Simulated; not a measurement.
# LaP: how the settings move a single-point run

Question: which choices in the input matter for LaP? The cell is built on a prototype (CsCl type) and needn't be the phase found in nature.

Computed with an electronic-structure code (reference: DFT, PBEsol, plane waves, PAW, unless a step's input says otherwise).

4 further runs of the same task are left out: 1 for a known fault of the program, 3 that didn't finish.

### 1 Starting point

It takes space group Pm-3m (No. 221, cubic). Conventional cell: a = 3.650 Å, b = 3.650 Å, c = 3.650 Å, α = 90.00°, β = 90.00°, γ = 90.00°. La (site symmetry m-3m) is surrounded by 8 P at 3.16 Å. Around P (site symmetry m-3m) lie 8 La at 3.16 Å.

Structure file:

```cif
data_structure
_symmetry_space_group_name_H-M 'Pm-3m'
_symmetry_Int_Tables_number 221
_cell_length_a 3.6497
_cell_length_b 3.6497
_cell_length_c 3.6497
_cell_angle_alpha 90.000
_cell_angle_beta 90.000
_cell_angle_gamma 90.000
_cell_volume 48.61
loop_
_atom_site_label
_atom_site_type_symbol
_atom_site_symmetry_multiplicity
_atom_site_Wyckoff_symbol
_atom_site_fract_x
_atom_site_fract_y
_atom_site_fract_z
_atom_site_occupancy
La1 La 1 a 0.00000 0.00000 0.00000 1
P1 P 1 b 0.50000 0.50000 0.50000 1
```

### 2 The reference run

Contents of input.yaml:

```yaml
crystal:
  lattice:
    - [3.6496601442, 0.0, 0.0]
    - [0.0, 3.6496601442, 0.0]
    - [0.0, 0.0, 3.6496601442]
  atoms:
    - { symbol: La, position: [0.0, 0.0, 0.0] }
    - { symbol: P, position: [0.5, 0.5, 0.5] }
kpoints:
  mp_grid: { grid: [6, 6, 6] }
hamiltonian:
  xc: pbesol
scf:
  occupations: { method: fermi_dirac, width: 0.02 }
  n_extra_bands: 4
output:
  forces: true
  stress: true
  eigenvalues: true
  write_density: true
  write_potential: true
  elf: true
  volumetric_format: npy
```

Run with:

```bash
> dft run input.yaml --threads 4 --pin off --max-ram 3686MiB --backend cpu --events-out ev --progress --plain --runs-dir out
```

The program printed, shortened:

```text
Warning: RAYON_NUM_THREADS=4 ignored (pool sized by the plan → 4); use --threads N
scf.n_extra_bands = 4 over 8 filled bands (N_el = 16.0): the run solves 12 bands
[...]
Pseudopotentials: kind: paw
Pseudopotential: La, paw, valence charge 11, recommended cutoff 420 eV (normal), La.paw
Pseudopotential: P, paw, valence charge 5, recommended cutoff 420 eV (normal), P.paw
Functional definition: PBEsol
[...]
Crystal: 2 atoms, lattice volume = 48.614 Å³
Basis set: ecut = 420 eV, 949 PW (Γ), exchange–correlation on 50×50×50 points (8 copies of the dense FFT grid, shifted against one another)
Bands: 12, of which v1, the nominal top of the filled ones, is band 8 counted from 1 (7 counted from 0)
Symmetry: 48 space group operations
Space group: Pm-3m (ITA 221), of the structure as read, at distance tolerance 3.6e-5 Å
k-points: 20 of 216
[...]
SCF iter   1: F=—  HF=-6903.750495 eV  |F-HF|=—  |Δ(HF+E_count)|=         —  Δρ=4.40e-3  dr2=6.09e-3  ethr=1.77e-3  ⟨swp⟩=5.1  Hψ=1300  notcnv=0
[...]
SCF iter   6: F=-6903.750066 eV  HF=-6903.750066 eV  |F-HF|=1.78e-8  |Δ(HF+E_count)|=   7.18e-8  Δρ=7.00e-6  dr2=2.65e-8  ethr=6.25e-10  ⟨swp⟩=9.7  Hψ=1794  notcnv=0
[...]
SCF converged after 6 iterations
Free energy (F): -6903.750066 eV
[...]
E sigma→0 (E₀):  -6903.748572 eV
Entropy (-TS):   -0.002989 eV (-1.494 meV/atom)
Fermi energy:    11.027319 eV
[...]
--- Forces (eV/Å), atoms counted from 1 ---
  atom   1  La    -0.00000000     0.00000000     0.00000000
  atom   2  P      0.00000000    -0.00000000    -0.00000000
[...]
--- Stress (GPa, compression-positive) ---
       -3.781634      -0.000000       0.000000
        0.000000      -3.781634       0.000000
        0.000000       0.000000      -3.781634
  P = ⅓ Tr σ = -3.7816 GPa (-37.816 kbar)
--- Band table (eV; the first three rows and the last of 20) ---
  k-point 0: bands = ["-21.4051", "-4.6917", "-4.6917", "-4.6917", "1.0444", "10.2874", "10.2874", "11.2893", "11.2893", "11.2893", "13.3557", "13.3557"]
[...]
```

It took 0.6 s on 4 threads of Arm Neoverse V1, shared host; peak memory 0.32 GiB.

### 3 Changed: ecutrho_ratio 8

input.yaml, as its differences from that of step 2:

```diff
@@ -15,2 +15,3 @@
   n_extra_bands: 4
+  max_iter: 73
 output:
@@ -19,5 +20,3 @@
   eigenvalues: true
-  write_density: true
-  write_potential: true
-  elf: true
-  volumetric_format: npy
+basis:
+  ecutrho_ratio: 8
```

Run with:

```bash
> dft run input.yaml --threads 4 --pin off --max-ram 3686MiB --backend cpu --events-out ev --progress --plain --runs-dir out
```

The program printed, shortened:

```text
Warning: RAYON_NUM_THREADS=4 ignored (pool sized by the plan → 4); use --threads N
scf.n_extra_bands = 4 over 8 filled bands (N_el = 16.0): the run solves 12 bands
[...]
[... 4 set-up lines as earlier in the session ...]
[...]
Crystal: 2 atoms, lattice volume = 48.614 Å³
Basis set: ecut = 420 eV, 949 PW (Γ), exchange–correlation on 72×72×72 points (8 copies of the dense FFT grid, shifted against one another)
Bands: 12, of which v1, the nominal top of the filled ones, is band 8 counted from 1 (7 counted from 0)
[... 2 set-up lines as earlier in the session ...]
k-points: 20 of 216
[...]
SCF iter   1: F=—  HF=-6903.750508 eV  |F-HF|=—  |Δ(HF+E_count)|=         —  Δρ=4.41e-3  dr2=6.09e-3  ethr=1.77e-3  ⟨swp⟩=5.1  Hψ=1300  notcnv=0
[...]
SCF iter   6: F=-6903.750067 eV  HF=-6903.750067 eV  |F-HF|=1.80e-8  |Δ(HF+E_count)|=   6.89e-8  Δρ=7.03e-6  dr2=2.67e-8  ethr=6.25e-10  ⟨swp⟩=6.4  Hψ=1257  notcnv=0
[...]
SCF converged after 6 iterations
Free energy (F): -6903.750067 eV
[...]
E sigma→0 (E₀):  -6903.748572 eV
Entropy (-TS):   -0.002989 eV (-1.494 meV/atom)
Fermi energy:    11.027320 eV
[...]
--- Forces (eV/Å), atoms counted from 1 ---
  atom   1  La    -0.00000000     0.00000000    -0.00000000
  atom   2  P      0.00000000    -0.00000000    -0.00000000
[...]
--- Stress (GPa, compression-positive) ---
       -3.781637      -0.000000       0.000000
        0.000000      -3.781637       0.000000
        0.000000       0.000000      -3.781637
  P = ⅓ Tr σ = -3.7816 GPa (-37.816 kbar)
--- Band table (eV; the first three rows and the last of 20) ---
  k-point 0: bands = ["-21.4051", "-4.6917", "-4.6917", "-4.6917", "1.0444", "10.2874", "10.2874", "11.2893", "11.2893", "11.2893", "13.3557", "13.3557"]
[...]
```

Wall time 0.54 s (4 threads of Arm Neoverse V1, shared host); peak memory 0.34 GiB.

Changing the numerical grids hardly moves the energy: 0.0 meV/atom.

### 4 The same system, input altered

input.yaml, as its differences from that of step 2:

```diff
@@ -12,2 +12,3 @@
   xc: pbesol
+  dispersion: rvv10
 scf:
@@ -19,5 +20 @@
   eigenvalues: true
-  write_density: true
-  write_potential: true
-  elf: true
-  volumetric_format: npy
```

Run with:

```bash
> dft run input.yaml --threads 4 --pin off --max-ram 3686MiB --backend cpu --events-out ev --progress --plain --runs-dir out
```

The program printed:

```text
Error: inconsistent input (hamiltonian.dispersion, hamiltonian.xc): `dispersion: rvv10` has no transferable b for PBE exchange — Sabatini et al. (2013) fitted b=6.3 to rPW86, and the PBE refits of Peng & Perdew (2017) are task-dependent (b=6.6 S22 / b=10.0 layered). Use `xc: {exchange: rpw86, correlation: pbe}` for the original rVV10 or `xc: r2scan` for the r²SCAN+rVV10 pairing
```

It took 0.01 s on 4 threads of Arm Neoverse V1, shared host; peak memory 0.05 GiB.

### 5 Reading the log

The program refused the input before any cycle. It says: «inconsistent input (hamiltonian.dispersion, hamiltonian.xc): `dispersion: rvv10` has no transferable b for PBE exchange — Sabatini et al. (2013) fitted b=6.3 to rPW86 ...»

Look at the input: hamiltonian.dispersion is rvv10. The dispersion term doesn't fit the functional.

Remedy: delete hamiltonian.dispersion.

### 6 Changing settings: occupations.method methfessel_paxton, occupations.width 0.05

input.yaml, as its differences from that of step 2:

```diff
@@ -13,3 +13,3 @@
 scf:
-  occupations: { method: fermi_dirac, width: 0.02 }
+  occupations: { method: methfessel_paxton, width: 0.05 }
   n_extra_bands: 4
@@ -19,5 +19 @@
   eigenvalues: true
-  write_density: true
-  write_potential: true
-  elf: true
-  volumetric_format: npy
```

Run with:

```bash
> dft run input.yaml --threads 4 --pin off --max-ram 3686MiB --backend cpu --events-out ev --progress --plain --runs-dir out
```

The program printed, shortened:

```text
Warning: RAYON_NUM_THREADS=4 ignored (pool sized by the plan → 4); use --threads N
scf.n_extra_bands = 4 over 8 filled bands (N_el = 16.0): the run solves 12 bands
[...]
[... 4 set-up lines as earlier in the session ...]
[...]
Crystal: 2 atoms, lattice volume = 48.614 Å³
Basis set: ecut = 420 eV, 949 PW (Γ), exchange–correlation on 50×50×50 points (8 copies of the dense FFT grid, shifted against one another)
Bands: 12, of which v1, the nominal top of the filled ones, is band 8 counted from 1 (7 counted from 0)
[... 2 set-up lines as earlier in the session ...]
k-points: 20 of 216
[...]
SCF converged after 6 iterations
Stability not checked: this state was not tested for a lower state beside it, because cold or Methfessel-Paxton smearing, or corrected tetrahedra, fill the levels in a way that the test cannot read (fill_not_monotonic; see scf.lower_state_search)
Free energy (F): -6903.748483 eV
[...]
E sigma→0 (E₀):  -6903.748223 eV
Entropy (-TS):   -0.001040 eV (-0.520 meV/atom)
Fermi energy:    11.019395 eV
[...]
--- Forces (eV/Å), atoms counted from 1 ---
  atom   1  La    -0.00000000     0.00000000     0.00000000
  atom   2  P      0.00000000     0.00000000    -0.00000000
[...]
--- Stress (GPa, compression-positive) ---
       -3.817854       0.000000       0.000000
       -0.000000      -3.817854       0.000000
        0.000000       0.000000      -3.817854
  P = ⅓ Tr σ = -3.8179 GPa (-38.179 kbar)
--- Band table (eV; the first three rows and the last of 20) ---
  k-point 0: bands = ["-21.4039", "-4.6904", "-4.6904", "-4.6904", "1.0419", "10.2878", "10.2878", "11.2873", "11.2873", "11.2873", "13.3558", "13.3558"]
[...]
```

Wall time 0.5 s (4 threads of Arm Neoverse V1, shared host); peak memory 0.31 GiB.

Changing the smearing leaves the energy as it was (+0.2 meV/atom).

### 7 Changed: accuracy high

input.yaml, as its differences from that of step 2:

```diff
@@ -19,5 +19,2 @@
   eigenvalues: true
-  write_density: true
-  write_potential: true
-  elf: true
-  volumetric_format: npy
+accuracy: high
```

Run with:

```bash
> dft run input.yaml --threads 4 --pin off --max-ram 3686MiB --backend cpu --events-out ev --progress --plain --runs-dir out
```

The program printed, shortened:

```text
Warning: RAYON_NUM_THREADS=4 ignored (pool sized by the plan → 4); use --threads N
scf.n_extra_bands = 4 over 8 filled bands (N_el = 16.0): the run solves 12 bands
[...]
[... 4 set-up lines as earlier in the session ...]
[...]
Crystal: 2 atoms, lattice volume = 48.614 Å³
Basis set: ecut = 420 eV, 949 PW (Γ), exchange–correlation on 60×60×60 points (8 copies of the dense FFT grid, shifted against one another)
Bands: 12, of which v1, the nominal top of the filled ones, is band 8 counted from 1 (7 counted from 0)
[... 2 set-up lines as earlier in the session ...]
k-points: 20 of 216
[...]
SCF iter   1: F=—  HF=-6903.750496 eV  |F-HF|=—  |Δ(HF+E_count)|=         —  Δρ=4.40e-3  dr2=6.09e-3  ethr=1.77e-3  ⟨swp⟩=5.1  Hψ=1300  notcnv=0
[...]
SCF iter   8: F=-6903.750066 eV  HF=-6903.750066 eV  |F-HF|=6.37e-12  |Δ(HF+E_count)|=  5.64e-11  Δρ=1.64e-7  dr2=1.05e-11  ethr=1.00e-12  ⟨swp⟩=5.9  Hψ=1088  notcnv=0
[...]
SCF converged after 8 iterations
Free energy (F): -6903.750066 eV
[...]
E sigma→0 (E₀):  -6903.748572 eV
Entropy (-TS):   -0.002989 eV (-1.494 meV/atom)
Fermi energy:    11.027293 eV
[...]
--- Forces (eV/Å), atoms counted from 1 ---
  atom   1  La     0.00000000     0.00000000     0.00000000
  atom   2  P      0.00000000     0.00000000    -0.00000000
[...]
--- Stress (GPa, compression-positive) ---
       -3.781596       0.000000       0.000000
       -0.000000      -3.781596       0.000000
        0.000000       0.000000      -3.781596
  P = ⅓ Tr σ = -3.7816 GPa (-37.816 kbar)
--- Band table (eV; the first three rows and the last of 20) ---
  k-point 0: bands = ["-21.4052", "-4.6918", "-4.6918", "-4.6918", "1.0444", "10.2874", "10.2874", "11.2892", "11.2892", "11.2892", "13.3554", "13.3554"]
[...]
```

Run time: 0.57 s. Hardware: 4 threads of Arm Neoverse V1, shared host; peak memory 0.32 GiB.

The changed input (accuracy level) leaves the energy the same to the digits printed.

### 8 Changing settings: mp_grid.shift [0.5, 0.5, 0.5]

input.yaml, as its differences from that of step 2:

```diff
@@ -9,3 +9,3 @@
 kpoints:
-  mp_grid: { grid: [6, 6, 6] }
+  mp_grid: { grid: [6, 6, 6], shift: [0.5, 0.5, 0.5] }
 hamiltonian:
@@ -19,5 +19 @@
   eigenvalues: true
-  write_density: true
-  write_potential: true
-  elf: true
-  volumetric_format: npy
```

Run with:

```bash
> dft run input.yaml --threads 4 --pin off --max-ram 3686MiB --backend cpu --events-out ev --progress --plain --runs-dir out
```

The program printed, shortened:

```text
Warning: RAYON_NUM_THREADS=4 ignored (pool sized by the plan → 4); use --threads N
scf.n_extra_bands = 4 over 8 filled bands (N_el = 16.0): the run solves 12 bands
[...]
[... 4 set-up lines as earlier in the session ...]
[...]
Crystal: 2 atoms, lattice volume = 48.614 Å³
Basis set: ecut = 420 eV, 949 PW (Γ), exchange–correlation on 50×50×50 points (8 copies of the dense FFT grid, shifted against one another)
Bands: 12, of which v1, the nominal top of the filled ones, is band 8 counted from 1 (7 counted from 0)
[... 2 set-up lines as earlier in the session ...]
k-points: 10 of 216
[...]
SCF iter   1: F=—  HF=-6903.774551 eV  |F-HF|=—  |Δ(HF+E_count)|=         —  Δρ=5.12e-3  dr2=9.61e-3  ethr=1.77e-3  ⟨swp⟩=5.0  Hψ=651  notcnv=0
[...]
SCF iter   6: F=-6903.773186 eV  HF=-6903.773186 eV  |F-HF|=1.92e-8  |Δ(HF+E_count)|=   9.51e-8  Δρ=5.60e-6  dr2=2.43e-8  ethr=6.25e-10  ⟨swp⟩=6.9  Hψ=659  notcnv=0
[...]
SCF converged after 6 iterations
Free energy (F): -6903.773186 eV
[...]
E sigma→0 (E₀):  -6903.773185 eV
Entropy (-TS):   -0.000001 eV (-0.000 meV/atom)
Fermi energy:    11.093720 eV
[...]
--- Forces (eV/Å), atoms counted from 1 ---
  atom   1  La    -0.00000000     0.00000000    -0.00000000
  atom   2  P      0.00000000    -0.00000000     0.00000000
[...]
--- Stress (GPa, compression-positive) ---
       -3.641135       0.000000       0.000000
        0.000000      -3.641135       0.000000
        0.000000       0.000000      -3.641135
  P = ⅓ Tr σ = -3.6411 GPa (-36.411 kbar)
--- Band table (eV; the first three rows and the last of 10) ---
  k-point 0: bands = ["-21.3969", "-4.8130", "-4.7589", "-4.7589", "1.3448", "10.1668", "10.1668", "10.5231", "11.5400", "11.5400", "13.3151", "13.3151"]
[...]
```

It took 0.42 s on 4 threads of Arm Neoverse V1, shared host; peak memory 0.3 GiB.

Changing the k-point mesh moves the energy by -11.6 meV/atom, and a gap of 0.47 eV opens on the mesh. The energy is not variational in the mesh, so the sign tells nothing. A gap read on a mesh depends on which points the mesh holds, and a coarse mesh shifts the density too.

### 9 Changing settings: mixing.ndim 2

input.yaml, as its differences from that of step 2:

```diff
@@ -15,2 +15,4 @@
   n_extra_bands: 4
+  mixing: { ndim: 2 }
+  max_iter: 60
 output:
@@ -19,5 +21 @@
   eigenvalues: true
-  write_density: true
-  write_potential: true
-  elf: true
-  volumetric_format: npy
```

Run with:

```bash
> dft run input.yaml --threads 4 --pin off --max-ram 3686MiB --backend cpu --events-out ev --progress --plain --runs-dir out
```

The program printed, shortened:

```text
Warning: RAYON_NUM_THREADS=4 ignored (pool sized by the plan → 4); use --threads N
scf.n_extra_bands = 4 over 8 filled bands (N_el = 16.0): the run solves 12 bands
[...]
[... 4 set-up lines as earlier in the session ...]
[...]
Crystal: 2 atoms, lattice volume = 48.614 Å³
Basis set: ecut = 420 eV, 949 PW (Γ), exchange–correlation on 50×50×50 points (8 copies of the dense FFT grid, shifted against one another)
Bands: 12, of which v1, the nominal top of the filled ones, is band 8 counted from 1 (7 counted from 0)
[... 2 set-up lines as earlier in the session ...]
k-points: 20 of 216
[...]
SCF iter   1: F=—  HF=-6903.750495 eV  |F-HF|=—  |Δ(HF+E_count)|=         —  Δρ=4.40e-3  dr2=6.09e-3  ethr=1.77e-3  ⟨swp⟩=5.1  Hψ=1300  notcnv=0
[...]
SCF iter   7: F=-6903.750066 eV  HF=-6903.750066 eV  |F-HF|=3.04e-8  |Δ(HF+E_count)|=   5.26e-8  Δρ=7.04e-6  dr2=4.97e-8  ethr=6.25e-10  ⟨swp⟩=5.6  Hψ=1139  notcnv=0
[...]
SCF converged after 7 iterations
Free energy (F): -6903.750066 eV
[...]
E sigma→0 (E₀):  -6903.748572 eV
Entropy (-TS):   -0.002989 eV (-1.495 meV/atom)
Fermi energy:    11.027248 eV
[...]
--- Forces (eV/Å), atoms counted from 1 ---
  atom   1  La    -0.00000000    -0.00000000     0.00000000
  atom   2  P      0.00000000    -0.00000000     0.00000000
[...]
--- Stress (GPa, compression-positive) ---
       -3.781506       0.000000       0.000000
        0.000000      -3.781506       0.000000
        0.000000       0.000000      -3.781506
  P = ⅓ Tr σ = -3.7815 GPa (-37.815 kbar)
--- Band table (eV; the first three rows and the last of 20) ---
  k-point 0: bands = ["-21.4051", "-4.6917", "-4.6917", "-4.6917", "1.0443", "10.2874", "10.2874", "11.2892", "11.2892", "11.2892", "13.3556", "13.3556"]
[...]
```

It took 0.51 s on 4 threads of Arm Neoverse V1, shared host; peak memory 0.31 GiB.

Same state: the changed mixing leaves the energy within 0.5 meV/atom.

### 10 Side by side

```tsv
run	ending	energy change	pressure (GPa)	gap (eV)	force (eV/Å)	cycles	time
reference	converged	0	-3.8	0.00	0.00	6	0.6 s
1: ecutrho_ratio 8	converged	0.0 meV/atom	-3.8	0.00	0.00	6	0.54 s
2: dispersion rvv10	refused	-	-	-	-	-	0.01 s
3: occupations.method methfessel_paxton, occupations.width 0.05	converged	+0.2 meV/atom (σ→0)	-3.8	0.00	0.00	6	0.5 s
4: accuracy high	converged	0.0 meV/atom	-3.8	0.00	0.00	8	0.57 s
5: mp_grid.shift [0.5, 0.5, 0.5]	converged	-11.6 meV/atom	-3.6	0.47	0.00	6	0.42 s
6: mixing.ndim 2	converged	0.0 meV/atom	-3.8	0.00	0.00	7	0.51 s
```

Times don't compare one to one where runs were asked for different outputs or read a saved state (see the inputs); cycles may leave out searches for a lower state.

Residual by cycle in the longest SCF loop of each run; runs are numbered as in the table. The quantity is the density residual dr2, in eV.

```tsv
cycle	reference	run 1	run 3	run 4	run 5	run 6
1	0.00609	0.00609	0.00591	0.00609	0.00961	0.00609
2	0.00132	0.00132	0.00123	0.00132	0.00242	0.00201
3	0.00188	0.00187	0.00187	0.00187	0.00187	3.8e-5
4	6.0e-6	6.0e-6	6.9e-6	6.0e-6	7.1e-6	5.9e-6
5	2.7e-7	2.7e-7	2.9e-7	2.7e-7	4.8e-7	1.4e-6
6	2.6e-8	2.7e-8	2.9e-8	2.7e-8	2.4e-8	1.8e-7
7	-	-	-	2.9e-10	-	5.0e-8
8	-	-	-	1.0e-11	-	-
```

The pressure spans -3.8 to -3.6 GPa over the reference and the converged variants. The gap spans 0.00 to 0.47 eV over the reference and the converged variants (gaps read on unlike meshes, which can miss the band edges). 1 of the 6 altered inputs did not end normally.
